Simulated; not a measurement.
# Sb: biaxial against axial strain, part 2 of 2

This session takes Sb and sets out to strain the cell in the xy plane and along z independently.

DFT PBEsol, scalar-relativistic, plane waves, PAW.

## Step 10: p = 0.030, q = 0.000

File input.yaml:

```yaml
crystal:
  lattice:
    - [-1.6238363886, 1.6238363886, 2.7119384313]
    - [1.6238363886, -1.6238363886, 2.7119384313]
    - [1.6238363886, 1.6238363886, -2.7119384313]
  atoms:
    - { symbol: Sb, position: [0.0, 0.0, 0.0] }
basis:
  ecutwfc: 420
kpoints:
  mp_grid: { grid: [22, 22, 22] }
hamiltonian:
  xc: pbesol
scf:
  occupations: { method: gaussian, width: 0.15 }
output:
  forces: true
  stress: true
  eigenvalues: true
```

The log of the run (excerpt; [...] marks lines left out):

```text
[...]
SCF converged after 6 iterations
Free energy (F): -6407.802017 eV
[...]
E sigma→0 (E₀):  -6407.797915 eV
Entropy (-TS):   -0.008205 eV (-8.205 meV/atom)
Fermi energy:    10.568665 eV
[...]
--- Forces (eV/Å), atoms counted from 1 ---
  atom   1  Sb     0.00000000     0.00000000     0.00000000
[...]
--- Stress (GPa, compression-positive) ---
       -4.842078      -0.000000      -0.000000
       -0.000000      -4.842078       0.000000
        0.000000       0.000000      -3.817212
  P = ⅓ Tr σ = -4.5005 GPa (-45.005 kbar)
--- Band table (eV; the first three rows and the last of 834) ---
  k-point 0: bands = ["-18.6522", "-18.6280", "-18.6059", "-18.6059", "-18.5570", "-1.9217", "15.0352", "15.5562", "15.5562", "20.3068", "21.0289", "21.4750"]
[...]
```

Wall time 4.7 s (1 thread of an x86-64 CPU, shared host); peak memory 0.6 GiB.

## Step 11: p = 0.030, q = 0.030

Edit input.yaml of step 10 so:

```diff
@@ -2,5 +2,5 @@
   lattice:
-    - [-1.6238363886, 1.6238363886, 2.7119384313]
-    - [1.6238363886, -1.6238363886, 2.7119384313]
-    - [1.6238363886, 1.6238363886, -2.7119384313]
+    - [-1.6238363886, 1.6238363886, 2.7932965842]
+    - [1.6238363886, -1.6238363886, 2.7932965842]
+    - [1.6238363886, 1.6238363886, -2.7932965842]
   atoms:
```

The log of the run (excerpt; [...] marks lines left out):

```text
Warning: RAYON_NUM_THREADS=1 ignored (pool sized by the plan → 1); use --threads N
[...]
[... 3 set-up lines as earlier in the session ...]
[...]
Crystal: 1 atoms, lattice volume = 29.462 Å³
Basis set: ecut = 420 eV, 573 PW (Γ), exchange–correlation on 50×50×50 points (8 copies of the dense FFT grid, shifted against one another)
Bands: 12, of which v1, the nominal top of the filled ones, is band 8 counted from 1 (7 counted from 0)
[... 1 set-up line as earlier in the session ...]
Space group: I4/mmm (ITA 139), of the structure as read, at distance tolerance 3.1e-5 Å
k-points: 834 of 10648
[...]
SCF iter   1: F=—  HF=-6407.779999 eV  |F-HF|=—  |Δ(HF+E_count)|=         —  Δρ=2.49e-3  dr2=9.97e-4  ethr=1.77e-3  ⟨swp⟩=5.0  Hψ=57532  notcnv=0
[...]
SCF iter   6: F=-6407.778774 eV  HF=-6407.778774 eV  |F-HF|=3.57e-8  |Δ(HF+E_count)|=   2.49e-7  Δρ=1.02e-5  dr2=4.28e-8  ethr=6.67e-10  ⟨swp⟩=4.9  Hψ=51452  notcnv=0
[...]
SCF converged after 6 iterations
Free energy (F): -6407.778774 eV
[...]
E sigma→0 (E₀):  -6407.774790 eV
Entropy (-TS):   -0.007968 eV (-7.968 meV/atom)
Fermi energy:    10.128719 eV
[...]
--- Forces (eV/Å), atoms counted from 1 ---
  atom   1  Sb     0.00000000     0.00000000     0.00000000
[...]
--- Stress (GPa, compression-positive) ---
       -5.850216       0.000000       0.000000
        0.000000      -5.850216       0.000000
       -0.000000      -0.000000      -4.856124
  P = ⅓ Tr σ = -5.5189 GPa (-55.189 kbar)
--- Band table (eV; the first three rows and the last of 834) ---
  k-point 0: bands = ["-19.0876", "-19.0687", "-19.0384", "-19.0384", "-18.9895", "-2.1649", "14.1837", "14.9590", "14.9590", "19.6859", "20.3875", "20.6748"]
[...]
```

Run time: 5.1 s. Hardware: 1 thread of an x86-64 CPU, shared host; peak memory 0.6 GiB.

## Step 12: Point p = -0.030, q = -0.015

Edit input.yaml of step 11 so:

```diff
@@ -2,5 +2,5 @@
   lattice:
-    - [-1.6238363886, 1.6238363886, 2.7932965842]
-    - [1.6238363886, -1.6238363886, 2.7932965842]
-    - [1.6238363886, 1.6238363886, -2.7932965842]
+    - [-1.5292439776, 1.5292439776, 2.6712593548]
+    - [1.5292439776, -1.5292439776, 2.6712593548]
+    - [1.5292439776, 1.5292439776, -2.6712593548]
   atoms:
```

The log of the run (excerpt; [...] marks lines left out):

```text
[...]
SCF converged after 7 iterations
Free energy (F): -6407.812924 eV
[...]
E sigma→0 (E₀):  -6407.809249 eV
Entropy (-TS):   -0.007350 eV (-7.350 meV/atom)
Fermi energy:    12.782966 eV
[...]
--- Forces (eV/Å), atoms counted from 1 ---
  atom   1  Sb    -0.00000000     0.00000000    -0.00000000
[...]
--- Stress (GPa, compression-positive) ---
        5.323195       0.000000      -0.000000
        0.000000       5.323195      -0.000000
        0.000000       0.000000       3.111245
  P = ⅓ Tr σ = 4.5859 GPa (45.859 kbar)
--- Band table (eV; the first three rows and the last of 834) ---
  k-point 0: bands = ["-16.5803", "-16.5081", "-16.4570", "-16.4570", "-16.3915", "-0.8139", "17.8130", "18.7699", "18.7699", "23.0577", "23.4147", "24.0579"]
[...]
```

Wall time 4.5 s (1 thread of an x86-64 CPU, shared host); peak memory 0.57 GiB.

## Step 13: At p = -0.030, q = 0.015

Edit input.yaml of step 12 so:

```diff
@@ -2,5 +2,5 @@
   lattice:
-    - [-1.5292439776, 1.5292439776, 2.6712593548]
-    - [1.5292439776, -1.5292439776, 2.6712593548]
-    - [1.5292439776, 1.5292439776, -2.6712593548]
+    - [-1.5292439776, 1.5292439776, 2.7526175078]
+    - [1.5292439776, -1.5292439776, 2.7526175078]
+    - [1.5292439776, 1.5292439776, -2.7526175078]
   atoms:
```

The log of the run (excerpt; [...] marks lines left out):

```text
Warning: RAYON_NUM_THREADS=1 ignored (pool sized by the plan → 1); use --threads N
[...]
[... 3 set-up lines as earlier in the session ...]
[...]
Crystal: 1 atoms, lattice volume = 25.749 Å³
Basis set: ecut = 420 eV, 509 PW (Γ), exchange–correlation on 48×48×48 points (8 copies of the dense FFT grid, shifted against one another)
Bands: 12, of which v1, the nominal top of the filled ones, is band 8 counted from 1 (7 counted from 0)
[... 2 set-up lines as earlier in the session ...]
k-points: 834 of 10648
[...]
SCF iter   1: F=—  HF=-6407.824399 eV  |F-HF|=—  |Δ(HF+E_count)|=         —  Δρ=2.60e-3  dr2=8.01e-4  ethr=1.77e-3  ⟨swp⟩=5.0  Hψ=57839  notcnv=0
[...]
SCF iter   6: F=-6407.823260 eV  HF=-6407.823260 eV  |F-HF|=8.23e-8  |Δ(HF+E_count)|=   1.67e-7  Δρ=1.69e-5  dr2=7.20e-8  ethr=6.67e-10  ⟨swp⟩=4.3  Hψ=43612  notcnv=0
[...]
SCF converged after 6 iterations
Free energy (F): -6407.823260 eV
[...]
E sigma→0 (E₀):  -6407.819650 eV
Entropy (-TS):   -0.007219 eV (-7.219 meV/atom)
Fermi energy:    12.272418 eV
[...]
--- Forces (eV/Å), atoms counted from 1 ---
  atom   1  Sb    -0.00000000    -0.00000000     0.00000000
[...]
--- Stress (GPa, compression-positive) ---
        3.321876      -0.000000      -0.000000
       -0.000000       3.321876       0.000000
       -0.000000       0.000000       1.332373
  P = ⅓ Tr σ = 2.6587 GPa (26.587 kbar)
--- Band table (eV; the first three rows and the last of 834) ---
  k-point 0: bands = ["-17.0771", "-17.0068", "-16.9452", "-16.9452", "-16.8844", "-1.0899", "16.7316", "18.0913", "18.0913", "22.3696", "22.5837", "23.0422"]
[...]
```

Wall time 4.5 s (1 thread of an x86-64 CPU, shared host); peak memory 0.57 GiB.

## Step 14: p = -0.015, q = -0.030

Edit input.yaml of step 13 so:

```diff
@@ -2,5 +2,5 @@
   lattice:
-    - [-1.5292439776, 1.5292439776, 2.7526175078]
-    - [1.5292439776, -1.5292439776, 2.7526175078]
-    - [1.5292439776, 1.5292439776, -2.7526175078]
+    - [-1.5528920804, 1.5528920804, 2.6305802784]
+    - [1.5528920804, -1.5528920804, 2.6305802784]
+    - [1.5528920804, 1.5528920804, -2.6305802784]
   atoms:
```

The log of the run (excerpt; [...] marks lines left out):

```text
[...]
SCF converged after 7 iterations
Free energy (F): -6407.826589 eV
[...]
E sigma→0 (E₀):  -6407.823114 eV
Entropy (-TS):   -0.006951 eV (-6.951 meV/atom)
Fermi energy:    12.505202 eV
[...]
--- Forces (eV/Å), atoms counted from 1 ---
  atom   1  Sb    -0.00000000     0.00000000     0.00000000
[...]
--- Stress (GPa, compression-positive) ---
        3.173517      -0.000000      -0.000000
       -0.000000       3.173517      -0.000000
        0.000000       0.000000       2.478934
  P = ⅓ Tr σ = 2.9420 GPa (29.420 kbar)
--- Band table (eV; the first three rows and the last of 834) ---
  k-point 0: bands = ["-16.8113", "-16.7512", "-16.7173", "-16.7173", "-16.6548", "-0.9341", "17.7370", "18.3488", "18.3488", "22.7567", "23.0273", "24.0277"]
[...]
```

Wall time 4.6 s (1 thread of an x86-64 CPU, shared host); peak memory 0.58 GiB.

## Step 15: p = -0.015, q = 0.000

Edit input.yaml of step 14 so:

```diff
@@ -2,5 +2,5 @@
   lattice:
-    - [-1.5528920804, 1.5528920804, 2.6305802784]
-    - [1.5528920804, -1.5528920804, 2.6305802784]
-    - [1.5528920804, 1.5528920804, -2.6305802784]
+    - [-1.5528920804, 1.5528920804, 2.7119384313]
+    - [1.5528920804, -1.5528920804, 2.7119384313]
+    - [1.5528920804, 1.5528920804, -2.7119384313]
   atoms:
```

The log of the run (excerpt; [...] marks lines left out):

```text
Warning: RAYON_NUM_THREADS=1 ignored (pool sized by the plan → 1); use --threads N
[...]
[... 3 set-up lines as earlier in the session ...]
[...]
Crystal: 1 atoms, lattice volume = 26.159 Å³
Basis set: ecut = 420 eV, 501 PW (Γ), exchange–correlation on 48×48×48 points (8 copies of the dense FFT grid, shifted against one another)
Bands: 12, of which v1, the nominal top of the filled ones, is band 8 counted from 1 (7 counted from 0)
[... 2 set-up lines as earlier in the session ...]
k-points: 834 of 10648
[...]
SCF iter   1: F=—  HF=-6407.834050 eV  |F-HF|=—  |Δ(HF+E_count)|=         —  Δρ=2.53e-3  dr2=8.17e-4  ethr=1.77e-3  ⟨swp⟩=5.0  Hψ=57755  notcnv=0
[...]
SCF iter   6: F=-6407.832903 eV  HF=-6407.832903 eV  |F-HF|=1.07e-7  |Δ(HF+E_count)|=   2.53e-7  Δρ=1.89e-5  dr2=9.59e-8  ethr=6.67e-10  ⟨swp⟩=4.3  Hψ=45198  notcnv=0
[...]
SCF converged after 6 iterations
Free energy (F): -6407.832903 eV
[...]
E sigma→0 (E₀):  -6407.829056 eV
Entropy (-TS):   -0.007693 eV (-7.693 meV/atom)
Fermi energy:    12.007870 eV
[...]
--- Forces (eV/Å), atoms counted from 1 ---
  atom   1  Sb     0.00000000     0.00000000    -0.00000000
[...]
--- Stress (GPa, compression-positive) ---
        1.410634       0.000000      -0.000000
        0.000000       1.410634       0.000000
        0.000000      -0.000000       0.228593
  P = ⅓ Tr σ = 1.0166 GPa (10.166 kbar)
--- Band table (eV; the first three rows and the last of 834) ---
  k-point 0: bands = ["-17.3092", "-17.2536", "-17.2080", "-17.2080", "-17.1482", "-1.2072", "16.7081", "17.6609", "17.6609", "22.0571", "22.6388", "22.9729"]
[...]
```

It took 4.5 s on 1 thread of an x86-64 CPU, shared host; peak memory 0.58 GiB.

## Step 16: All points together

Energy above the undisturbed cell in meV/atom; points alike by symmetry are filled in, and a dash was not computed:

```csv
p \ q,-0.030,-0.015,0.000,0.015,0.030
-0.030,29.7,20.7,14.5,10.4,8.4
-0.015,7.1,–,0.8,–,–
0.000,-1.7,–,0.0,–,10.0
0.015,–,–,–,–,–
0.030,14.0,–,31.6,–,54.9
```

Pressure in GPa:

```csv
p \ q,-0.030,-0.015,0.000,0.015,0.030
-0.030,5.7,4.6,3.6,2.7,1.8
-0.015,2.9,–,1.0,–,–
0.000,0.6,–,-1.1,–,-2.5
0.015,–,–,–,–,–
0.030,-3.2,–,-4.5,–,-5.5
```

## Step 17: Results

This closing draws on all 2 parts.

| quantity | value |
| --- | --- |
| highest point | 54.9 meV/atom at (p, q) = (0.030, 0.030) |
| lowest point away from the origin | -1.7 meV/atom at (0.000, -0.030) |

In words: Of the points run, the lowest is (0.000, -0.030), 1.7 meV/atom below the undisturbed cell, which was taken as given and not relaxed at this level. At |p| = |q| = 0.030, points where p and q have the same sign cost 42.3 meV/atom on average, those of opposite sign 11.2: stretching in the plane is cheaper with a contraction along z. The runs treat Sb without spin-orbit coupling.
